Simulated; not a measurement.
# TiRe: stress in a strained cell

Aim: deform TiRe (equal xx and yy strain of +1 %) and compute stress, forces and field gradients with LAPW, PAW and all-electron datasets made for the crystal.

Program: an electronic-structure code. Level of theory: DFT PBEsol, scalar-relativistic. These are calculated values, not measurements.

### 1 The structure to begin with

It takes space group Pm-3m (No. 221, cubic). Conventional cell: a = 3.118 Å, b = 3.118 Å, c = 3.118 Å, α = 90.00°, β = 90.00°, γ = 90.00°. Ti (site symmetry m-3m) has 8 Re at 2.70 Å as nearest neighbours. Around Re (site symmetry m-3m) lie 8 Ti at 2.70 Å.

Coordinates:

```xyz
2
Lattice="3.1180 0.0000 0.0000 0.0000 3.1180 0.0000 0.0000 0.0000 3.1180" Properties=species:S:1:pos:R:3 pbc="T T T"
Ti    1.5590    1.5590    1.5590
Re    0.0000    0.0000    0.0000
```

Atoms are numbered in the order of the input: Ti1, Re2.

### 2 The deformed structure

Space group Pm-3m before, P4/mmm after.

### 3 Full-potential LAPW

Contents of input.yaml:

```yaml
crystal:
  lattice:
    - [3.14918, 0.0, 0.0]
    - [0.0, 3.14918, 0.0]
    - [0.0, 0.0, 3.118]
  atoms:
    - { symbol: Ti, position: [0.5, 0.5, 0.5] }
    - { symbol: Re, position: [0.0, 0.0, 0.0] }
kpoints:
  mp_grid: { grid: [13, 13, 13] }
  band_path:
    path:
      - [0.0, 0.0, 0.0]
      - [0.0, 0.5, 0.0]
      - [0.5, 0.5, 0.0]
      - [0.0, 0.0, 0.0]
      - [0.0, 0.0, 0.5]
      - [0.0, 0.5, 0.5]
      - [0.5, 0.5, 0.5]
      - [0.0, 0.0, 0.5]
      - [0.0, 0.5, 0.0]
    npoints: 5
scf:
  occupations: { method: fermi_dirac, width: 0.05 }
hamiltonian:
  xc: pbesol
  pseudopotentials: { kind: all_electron, lapw: { basis_error: 0.001 } }
output:
  forces: true
  stress: true
  eigenvalues: true
```

Command:

```sh
> dft run input.yaml --threads 1 --pin off --max-ram 3072MiB --backend cpu --events-out ev --progress --plain --runs-dir out
```

Log (excerpt; [...] marks lines left out):

```text
LAPW: plane waves up to 8.330 Å⁻¹, error target 1.0e-3 eV per atom; small_component_spin mean_spin; Ti in spheres of 1.316 Å, 12 of its electrons in bands, Dirac shells []; Re in spheres of 1.402 Å, 39 of its electrons in bands, Dirac shells []
[...]
Pseudopotentials: kind: all_electron
Pseudopotential: Ti, LAPW, valence charge 12, Koelling and Harmon's equation, gaussian nucleus
Pseudopotential: Re, LAPW, valence charge 39, Koelling and Harmon's equation, gaussian nucleus
Functional definition: PBEsol
[...]
Crystal: 2 atoms, lattice volume = 30.922 Å³
Basis set: ecut = 264.3730850223623 eV, 305 PW (Γ), exchange–correlation at level 2
Bands: 31, of which v1, the nominal top of the filled ones, is band 26 counted from 1 (25 counted from 0)
Symmetry: 16 space group operations
Space group: P4/mmm (ITA 123), of the structure as read, at distance tolerance 3.1e-5 Å
k-points: 196 of 2197
[...]
SCF iter   1: F=—  HF=-477230.887356 eV  |F-HF|=—  |Δ(HF+E_count)|=         —  Δρ=2.90e-2  dr2=1.42e-1  ethr=2.77e-4  ⟨swp⟩=2.7  Hψ=39557  notcnv=0
[...]
the basis was enlarged: its passes take 657.9 KiB over the memory plan, 1 of 1 planned eigensolver slots
[...]
SCF iter   9: F=-477230.459268 eV  HF=-477230.459268 eV  |F-HF|=2.21e-8  |Δ(HF+E_count)|=   1.44e-7  Δρ=9.66e-6  dr2=2.25e-8  ethr=3.94e-9  ⟨swp⟩=2.0  Hψ=18373  notcnv=0
[...]
NSCF: frozen V_eff on 41 k-points
SCF converged after 9 iterations
Free energy (F): -477230.459268 eV
[...]
E sigma→0 (E₀):  -477230.452688 eV
Entropy (-TS):   -0.013160 eV (-6.580 meV/atom)
Fermi energy:    21.750083 eV
[...]
--- Forces (eV/Å), atoms counted from 1 ---
  atom   1  Ti    -0.00000000     0.00000000     0.00000000
  atom   2  Re    -0.00000000     0.00000000     0.00000000
[...]
--- Stress (GPa, compression-positive) ---
      -12.293016      -0.000000       0.000000
       -0.000000     -12.293016      -0.000000
        0.000000      -0.000000     -10.709977
  P = ⅓ Tr σ = -11.7653 GPa (-117.653 kbar)
--- Band table (eV; the first three rows and the last of 196) ---
[...]
```

It took 69 s on 1 thread of Arm Neoverse V1, shared host; peak memory 0.74 GiB.

In short: pressure -11.77 GPa; no gap.

### 4 PAW on the default files

Contents of input.yaml:

```yaml
crystal:
  lattice:
    - [3.14918, 0.0, 0.0]
    - [0.0, 3.14918, 0.0]
    - [0.0, 0.0, 3.118]
  atoms:
    - { symbol: Ti, position: [0.5, 0.5, 0.5] }
    - { symbol: Re, position: [0.0, 0.0, 0.0] }
kpoints:
  mp_grid: { grid: [13, 13, 13] }
scf:
  occupations: { method: fermi_dirac, width: 0.05 }
hamiltonian:
  xc: pbesol
  pseudopotentials: { kind: paw }
output:
  forces: true
  stress: true
  eigenvalues: true
  efg: { contact_densities: true }
```

Command:

```sh
> dft run input.yaml --threads 1 --pin off --max-ram 3072MiB --backend cpu --events-out ev --progress --plain --runs-dir out
```

Log (excerpt; [...] marks lines left out):

```text
Re: output.efg is read without spin–orbit coupling, which moves field gradients at and beside such atoms by some per cent and up to a factor of two; PAW files take it under magnetization.noncollinear and magnetization.spin_orbit
[...]
Pseudopotentials: kind: paw
Pseudopotential: Ti, paw, valence charge 12, recommended cutoff 420 eV (normal)
Pseudopotential: Re, paw, valence charge 15, recommended cutoff 420 eV (normal)
Functional definition: PBEsol
[...]
Crystal: 2 atoms, lattice volume = 30.922 Å³
Basis set: ecut = 420 eV, 619 PW (Γ), exchange–correlation on 48×48×48 points (8 copies of the dense FFT grid, shifted against one another)
Bands: 18, of which v1, the nominal top of the filled ones, is band 14 counted from 1 (13 counted from 0)
Symmetry: 16 space group operations
Space group: P4/mmm (ITA 123), of the structure as read, at distance tolerance 3.1e-5 Å
k-points: 196 of 2197
[...]
  atom   1  Ti     0.00000000    -0.00000000    -0.00000000
  atom   2  Re     0.00000000     0.00000000     0.00000000
[...]
--- Stress (GPa, compression-positive) ---
      -12.310194      -0.000000       0.000000
       -0.000000     -12.310194      -0.000000
        0.000000      -0.000000     -10.726341
  P = ⅓ Tr σ = -11.7822 GPa (-117.822 kbar)
--- PAW observables at the nuclei: V_zz in 10²¹ V/m², potentials from the cell's mean, atoms counted from 1 ---
  atom   1  Ti V_zz =    -0.027256   η = 0.0000   by run symmetry: allowed
            electrostatic potential = -2539.850028 V   contact ρ = 56644.285376 e/Å³
  atom   2  Re V_zz =    -0.970673   η = 0.0000   by run symmetry: allowed
            electrostatic potential = -15135.602897 V   contact ρ = 9531530.747560 e/Å³
--- Band table (eV; the first three rows and the last of 196) ---
  k-point 0: bands = ["-60.8466", "-37.5655", "-22.6662", "-22.6662", "-22.6559", "-13.8462", "-13.8462", "-13.8369", "10.7212", "14.2371", "14.2560", "18.2172", "18.3183", "18.3183", "21.0817", "21.2007", "22.9472", "22.9472"]
[...]
```

Run time: 8.1 s. Hardware: 1 thread of Arm Neoverse V1, shared host; peak memory 0.44 GiB.

In short: pressure -11.78 GPa; no gap; Vzz Ti1 -0.03 (η = 0.00), Re2 -0.97 (η = 0.00) (10²¹ V/m²).

### 5 Datasets made for this crystal

Changes to input.yaml since step 4:

```diff
@@ -14,3 +14,3 @@
   xc: pbesol
-  pseudopotentials: { kind: paw }
+  pseudopotentials: { kind: all_electron, datasets: crystal }
 output:
```

Command:

```sh
> dft run input.yaml --threads 1 --pin off --max-ram 3072MiB --backend cpu --events-out ev --progress --plain --runs-dir out
```

Log (excerpt; [...] marks lines left out):

```text
[...]
band count auto-derived: 28 (N_el = 41.0; filled up to band 21; 25 by the electrons, moments and atoms)
Re: output.efg is read without spin–orbit coupling, which moves field gradients at and beside such atoms by some per cent and up to a factor of two; PAW files take it under magnetization.noncollinear and magnetization.spin_orbit
[...]
Pseudopotentials: kind: all_electron
Pseudopotential: Ti, paw, valence charge 12, recommended cutoff 460 eV (normal), Koelling and Harmon's equation, gaussian nucleus
Pseudopotential: Re, paw, valence charge 29, recommended cutoff 460 eV (normal), Koelling and Harmon's equation, gaussian nucleus
Functional definition: PBEsol
[...]
Crystal: 2 atoms, lattice volume = 30.922 Å³
Basis set: ecut = 460 eV, 723 PW (Γ), exchange–correlation on 48×48×48 points (8 copies of the dense FFT grid, shifted against one another)
[...]
Fermi energy:    21.750062 eV
[...]
  The terms above E_closure are by the made datasets' own strengths, without shells solved beside the bands.
--- Forces (eV/Å), atoms counted from 1 ---
  atom   1  Ti     0.00000000    -0.00000000    -0.00000000
  atom   2  Re    -0.00000000     0.00000000     0.00000000
[...]
--- Stress (GPa, compression-positive) ---
      -12.292256      -0.000000       0.000000
       -0.000000     -12.292256      -0.000000
        0.000000      -0.000000     -10.709400
  P = ⅓ Tr σ = -11.7646 GPa (-117.646 kbar)
--- PAW observables at the nuclei: V_zz in 10²¹ V/m², potentials from the cell's mean, atoms counted from 1 ---
  atom   1  Ti V_zz =    -0.026281   η = 0.0000   by run symmetry: allowed
            electrostatic potential = -2538.373267 V   contact ρ = 56691.219728 e/Å³
  atom   2  Re V_zz =    -0.942765   η = 0.0000   by run symmetry: allowed
            electrostatic potential = -15132.740919 V   contact ρ = 9526490.225539 e/Å³
--- Band table (eV; the first three rows and the last of 196) ---
[... band rows left out ...]
[...]
```

It took 62 s on 1 thread of Arm Neoverse V1, shared host; peak memory 1.1 GiB.

In short: pressure -11.76 GPa; no gap; Vzz Ti1 -0.03 (η = 0.00), Re2 -0.94 (η = 0.00) (10²¹ V/m²).

### 6 Stress and forces compared

Stress (GPa, compression positive):

```csv
method,xx,yy,zz,yz,xz,xy
LAPW,-12.29,-12.29,-10.71,0.00,0.00,0.00
PAW,-12.31,-12.31,-10.73,0.00,0.00,0.00
crystal datasets,-12.29,-12.29,-10.71,0.00,0.00,0.00
```

```
          method  pressure (GPa)  Vzz Ti1 (10²¹ V/m²)  Vzz Re2 (10²¹ V/m²)  SCF cycles, all passes
            LAPW          -11.77                    –                    –                       9
             PAW          -11.78                -0.03                -0.97                       6
crystal datasets          -11.76                -0.03                -0.94                      13
```

### 7 What came out

| quantity | value |
| --- | --- |
| pressure | LAPW -11.77, PAW -11.78, crystal datasets -11.76 GPa |
| largest shear or deviatoric stress (LAPW) | 1.06 GPa |

**Reading.** The largest part of the stress beyond the pressure is 1.06 GPa in size, in the zz component; the atoms are carried along and not relaxed. No run of the undeformed cell stands beside it, so the pressure holds what the given cell had before the change. PAW: stress within 0.02 GPa of LAPW. Crystal datasets: stress within 0.01 GPa of LAPW. Spin-orbit coupling is left out, though the cell holds Re; in elements this heavy it can shift bands and gaps by tenths of an eV.
